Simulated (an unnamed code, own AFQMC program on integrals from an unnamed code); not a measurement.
**GeNH3 (singlet): quantum Monte Carlo beside coupled cluster at distance Ge1–N2 = 2.866 Å, cc-pVDZ**

How near does AFQMC come to the top of the ladder for GeNH3 (singlet)?

Computed with the unnamed code, Gaussian basis, and an in-house AFQMC program on its integrals; all values are calculated. Level: cc-pVDZ, frozen cores.

Plan: PBE (unrestricted); r2SCAN (unrestricted); PBE0 (unrestricted); B3LYP (unrestricted); wB97M-V (unrestricted); B2PLYP (unrestricted); CCSD(T) on RHF; Phaseless AFQMC, CISD trial on RHF; UHF; CCSD(T) on UHF; Phaseless AFQMC, CISD trial on UHF.

1 further run of the same task is left out (it didn't finish).

**1. The system**

The geometry derives from a PBE0/def2-TZVP stationary point (not a proven minimum). One bond is set to the value named and the two fragments are kept rigid. No spin-orbit coupling is included. The filled d shell of Ge may be among the frozen orbitals whatever the setting's name suggests; the logs give the count.

5 atoms, charge 0, spin multiplicity 1.

Atoms are counted from 1 here; the program's logs count them from 0.

Bond lengths: Ge1–H3 1.602 Å, N2–H4 1.007 Å, N2–H5 1.008 Å. Angles: H4–N2–H5 112.5°.

**2. PBE (unrestricted)**

The input, in.yaml:

```yaml
crystal:
  periodic: [false, false, false]
  atoms:
    - {symbol: Ge, position_ang: [0.000000, -0.035706, 0.522929]}
    - {symbol: N, position_ang: [0.000000, 0.063630, -2.341349]}
    - {symbol: H, position_ang: [0.000000, 1.560550, 0.652458]}
    - {symbol: H, position_ang: [0.000000, 0.901656, -2.900125]}
    - {symbol: H, position_ang: [0.000000, -0.773195, -2.902405]}
basis:
  gaussian: {orbitals: cc-pVDZ}
magnetization: {spin_polarized: true, initial_magnetization: 0}
hamiltonian: {xc: {name: PBE}}
output: {orbitals: {seedname: orbitals}}
```

Launch:

```sh
$ dft run in.yaml --threads 1 --pin off --events-out ev --progress --plain --max-ram 1382MiB
```

The log of the run:

```text
Functional definition: PBE
  name "PBE"
  cite "Perdew, Burke & Ernzerhof, Phys. Rev. Lett. 77, 3865 (1996) doi:10.1103/PhysRevLett.77.3865"
  parent pbe
  parameter kappa = 0.804
  parameter beta = 0.06672455060314922
  exchange = pbe_x(kappa = kappa, mu = beta*pi^2/3)
  correlation = pbe_c(beta = beta)
747 factors; their error is unknown
mean field evaluation 1: about -58028.5797 eV, gradient 5.1e1 eV
mean field evaluation 2: about -57889.4841 eV, gradient 1.2e2 eV
mean field evaluation 4: about -57982.2121 eV, gradient 7.4e1 eV
mean field evaluation 8: about -58039.4685 eV, gradient 1.3e1 eV
mean field evaluation 16: about -58042.4737 eV, gradient 3.2e-6 eV
mean field evaluation 32: about -58040.5419 eV, gradient 6.4e0 eV
mean field evaluation 64: about -58041.8180 eV, gradient 2.0e0 eV
mean field -58042.56456067 eV, -2133.0249049413 hartree, gradient 1.9e-5 eV, S^2 0.419138; 7 other end points of the search recorded, 0 dependent functions left out
reference -58042.56459333 eV, -2133.0249061415 hartree; 21, 21 occupied and 35, 35 virtual orbitals, 747 factors
Total energy: -58042.56459333 eV, -2133.0249061415 hartree
```

Wall time 2.9 s (1 thread of AMD EPYC 9R45 (Zen 5), shared host).

From the report: ⟨S²⟩ of the determinant 0.419 (pure singlet: 0.00).

**3. r2SCAN (unrestricted)**

Edit in.yaml of step 2 so:

```diff
@@ -11,3 +11,2 @@
 magnetization: {spin_polarized: true, initial_magnetization: 0}
-hamiltonian: {xc: {name: PBE}}
-output: {orbitals: {seedname: orbitals}}
+hamiltonian: {xc: {name: r2SCAN}}
```

Same command.

The log of the run, cut to the lines that bear on the results:

```text
Functional definition: r2SCAN
  name "r2SCAN"
  cite "Furness, Kaplan, Ning, Perdew & Sun, J. Phys. Chem. Lett. 11, 8208 (2020) doi:10.1021/acs.jpclett.0c02405"
  cite "Furness, Kaplan, Ning, Perdew & Sun, J. Phys. Chem. Lett. 11, 9248 (2020) doi:10.1021/acs.jpclett.0c03077"
  parent r2scan
[...]
747 factors; their error is unknown
[...]
mean field -58051.65286739 eV, -2133.3588940529 hartree, gradient 7.7e-6 eV, S^2 0.661194; 5 other end points of the search recorded, 0 dependent functions left out
reference -58051.65287773 eV, -2133.3588944329 hartree; 21, 21 occupied and 35, 35 virtual orbitals, 747 factors
Total energy: -58051.65287773 eV, -2133.3588944329 hartree
```

Wall time 4 s (1 thread of AMD EPYC 9R45 (Zen 5), shared host).

From the report: ⟨S²⟩ of the determinant 0.661 (pure singlet: 0.00). The determinant is far from a pure spin state, so its energy mixes those of several spin states (harmless only where they are near-degenerate, as at dissociation).

**4. PBE0 (unrestricted)**

Edit in.yaml of step 3 so:

```diff
@@ -11,2 +11,3 @@
 magnetization: {spin_polarized: true, initial_magnetization: 0}
-hamiltonian: {xc: {name: r2SCAN}}
+hamiltonian: {xc: {name: PBE0}}
+output: {orbitals: {seedname: orbitals}}
```

Same command.

The log of the run, cut to the lines that bear on the results:

```text
Functional definition: PBE0
  name "PBE0"
  cite "Adamo & Barone, J. Chem. Phys. 110, 6158 (1999) doi:10.1063/1.478522"
  cite "Perdew, Burke & Ernzerhof, Phys. Rev. Lett. 77, 3865 (1996) doi:10.1103/PhysRevLett.77.3865"
  parent pbe
[...]
597 factors; integrals over basis functions are off by at most 1.2e-3 eV
[...]
mean field -58043.83113202 eV, -2133.0714505797 hartree, gradient 1.6e-5 eV, S^2 0.732186; 6 other end points of the search recorded, 0 dependent functions left out
reference -58043.83115627 eV, -2133.0714514712 hartree; 21, 21 occupied and 35, 35 virtual orbitals, 597 factors
Total energy: -58043.83115627 eV, -2133.0714514712 hartree
```

Run time: 2.3 s. Hardware: 1 thread of AMD EPYC 9R45 (Zen 5), shared host.

From the report: ⟨S²⟩ of the determinant 0.732 (pure singlet: 0.00). The determinant is far from a pure spin state, so its energy mixes those of several spin states (harmless only where they are near-degenerate, as at dissociation).

**5. B3LYP (unrestricted)**

Edit in.yaml of step 4 so:

```diff
@@ -11,3 +11,2 @@
 magnetization: {spin_polarized: true, initial_magnetization: 0}
-hamiltonian: {xc: {name: PBE0}}
-output: {orbitals: {seedname: orbitals}}
+hamiltonian: {xc: {name: B3LYP}}
```

Launched as before.

The log of the run, cut to the lines that bear on the results:

```text
Functional definition: B3LYP
  name "B3LYP"
  cite "Stephens, Devlin, Chabalowski & Frisch, J. Phys. Chem. 98, 11623 (1994) doi:10.1021/j100096a001"
  cite "Becke, Phys. Rev. A 38, 3098 (1988) doi:10.1103/PhysRevA.38.3098"
  cite "Lee, Yang & Parr, Phys. Rev. B 37, 785 (1988) doi:10.1103/PhysRevB.37.785"
  cite "Vosko, Wilk & Nusair, Can. J. Phys. 58, 1200 (1980) doi:10.1139/p80-159"
[...]
597 factors; integrals over basis functions are off by at most 1.2e-3 eV
[...]
mean field -58054.31491841 eV, -2133.4567226237 hartree, gradient 9.4e-6 eV, S^2 0.619904; 6 other end points of the search recorded, 0 dependent functions left out
reference -58054.31513825 eV, -2133.4567307024 hartree; 21, 21 occupied and 35, 35 virtual orbitals, 597 factors
Total energy: -58054.31513825 eV, -2133.4567307024 hartree
```

Wall time 2.2 s (1 thread of AMD EPYC 9R45 (Zen 5), shared host).

From the report: ⟨S²⟩ of the determinant 0.620 (pure singlet: 0.00). The determinant is far from a pure spin state, so its energy mixes those of several spin states (harmless only where they are near-degenerate, as at dissociation).

**6. wB97M-V (unrestricted)**

Edit in.yaml of step 5 so:

```diff
@@ -11,2 +11,3 @@
 magnetization: {spin_polarized: true, initial_magnetization: 0}
-hamiltonian: {xc: {name: B3LYP}}
+hamiltonian: {xc: {name: wB97M-V}}
+output: {orbitals: {seedname: orbitals}}
```

Launched as before.

The log of the run, cut to the lines that bear on the results:

```text
Functional definition: wB97M-V
  name "wB97M-V"
  cite "Mardirossian & Head-Gordon, J. Chem. Phys. 144, 214110 (2016) doi:10.1063/1.4952647"
  cite "Becke, J. Chem. Phys. 107, 8554 (1997) doi:10.1063/1.475007"
  cite "Vydrov & Van Voorhis, J. Chem. Phys. 133, 244103 (2010) doi:10.1063/1.3521275"
  # Of w^i u^j: cxij and so on, Table III.
[...]
  gx(w, u) = 1 - cx + cx01*u + cx10*w
  gss(w, u) = css00 + css04*u^4 + css10*w + css20*w^2 + css43*w^4*u^3
  gos(w, u) = cos00 + cos10*w + (cos20 + cos21*u)*w^2 + (cos60 + cos61*u)*w^6
[...]
      + integral(e_c_pw_mod_opposite_spin*gos(b97_w_opposite, b97_u_opposite)) + vv10(b, c)
597 factors; integrals over basis functions are off by at most 1.2e-3 eV
172 factors; integrals over basis functions are off by at most 5.9e-6 eV
[...]
mean field -58048.68939904 eV, -2133.2499886000 hartree, gradient 3.5e-5 eV, S^2 0.849599; 6 other end points of the search recorded, 0 dependent functions left out
reference -58048.68943298 eV, -2133.2499898471 hartree; 21, 21 occupied and 35, 35 virtual orbitals, 597 factors
Total energy: -58048.68943298 eV, -2133.2499898471 hartree
```

Run time: 9 s. Hardware: 1 thread of AMD EPYC 9R45 (Zen 5), shared host; peak memory 0.25 GiB.

From the report: ⟨S²⟩ of the determinant 0.850 (pure singlet: 0.00). The determinant is far from a pure spin state, so its energy mixes those of several spin states (harmless only where they are near-degenerate, as at dissociation).

**7. B2PLYP (unrestricted)**

Edit in.yaml of step 6 so:

```diff
@@ -11,3 +11,3 @@
 magnetization: {spin_polarized: true, initial_magnetization: 0}
-hamiltonian: {xc: {name: wB97M-V}}
-output: {orbitals: {seedname: orbitals}}
+hamiltonian: {xc: {name: B2PLYP}}
+correlation: {electrons: outside_noble_gas}
```

The command is unchanged.

The log of the run, cut to the lines that bear on the results:

```text
Functional definition: B2PLYP
  name "B2PLYP"
  cite "Grimme, J. Chem. Phys. 124, 034108 (2006) doi:10.1063/1.2148954"
  cite "Becke, Phys. Rev. A 38, 3098 (1988) doi:10.1103/PhysRevA.38.3098"
  cite "Lee, Yang & Parr, Phys. Rev. B 37, 785 (1988) doi:10.1103/PhysRevB.37.785"
[...]
597 factors; integrals over basis functions are off by at most 1.2e-3 eV
[...]
mean field -58037.80045318 eV, -2132.8498272202 hartree, gradient 2.2e-6 eV, S^2 0.944023; 6 other end points of the search recorded, 0 dependent functions left out
15 core orbitals not correlated: weight in the atoms' cores, before any rotation towards them, 0.999 or more for the frozen orbitals, at most 0.000 for the correlated occupied ones
reference -58037.80058545 eV, -2132.8498320813 hartree; 6, 6 occupied and 35, 35 virtual orbitals, 597 factors
second order -7.14719312 eV of doubles, -0.00000000 eV of singles
Total energy: -58039.73032760 eV, -2132.9207487970 hartree
```

Run time: 3.2 s. Hardware: 1 thread of AMD EPYC 9R45 (Zen 5), shared host.

From the report: ⟨S²⟩ of the determinant 0.944 (pure singlet: 0.00). The determinant is far from a pure spin state, so its energy mixes those of several spin states (harmless only where they are near-degenerate, as at dissociation).

**8. CCSD(T) on RHF**

Edit in.yaml of step 7 so:

```diff
@@ -10,4 +10,3 @@
   gaussian: {orbitals: cc-pVDZ}
-magnetization: {spin_polarized: true, initial_magnetization: 0}
-hamiltonian: {xc: {name: B2PLYP}}
-correlation: {electrons: outside_noble_gas}
+magnetization: {spin_polarized: false}
+correlation: {method: ccsd_t, electrons: outside_noble_gas, hamiltonian_folder: ham}
```

Same command.

The log of the run, cut to the lines that bear on the results:

```text
Functional definition: HF
  name "HF"
  cite "Fock, Z. Phys. 61, 126 (1930) doi:10.1007/BF01340294"
  parent pbe
[...]
597 factors; integrals over basis functions are off by at most 1.2e-3 eV
[...]
mean field -57997.53436159 eV, -2131.3700756478 hartree, gradient 2.6e-6 eV, S^2 0.000000; 1 other end points of the search recorded, 0 dependent functions left out; unrestricted orbitals would lower it
[...]
unrestricted determinant -57999.57386273 eV, -2131.4450259322 hartree, S^2 1.0073
15 core orbitals not correlated: weight in the atoms' cores, before any rotation towards them, 1.000 or more for the frozen orbitals, at most 0.000 for the correlated occupied ones
reference -57997.53436159 eV, -2131.3700756478 hartree; 6, 6 occupied and 35, 35 virtual orbitals, 597 factors
second order -7.34134109 eV of doubles, -0.00000000 eV of singles
cycle   1  -7.54132851 eV  change   -2.0e-1 eV  update   2.1e-1
[...]
cycle  16  -8.23755692 eV  change    7.2e-6 eV  update   1.1e-5
perturbative correction -0.86240105 eV, -0.0316926540 hartree
Total energy: -58006.63431956 eV, -2131.7044929350 hartree
```

Run time: 2.7 s. Hardware: 1 thread of AMD EPYC 9R45 (Zen 5), shared host.

From the report: correlation -9.1000 eV; T1 0.117; largest double amplitude 0.19.

This run also writes the integrals to the folder ham.

[end of part 1 of 2]
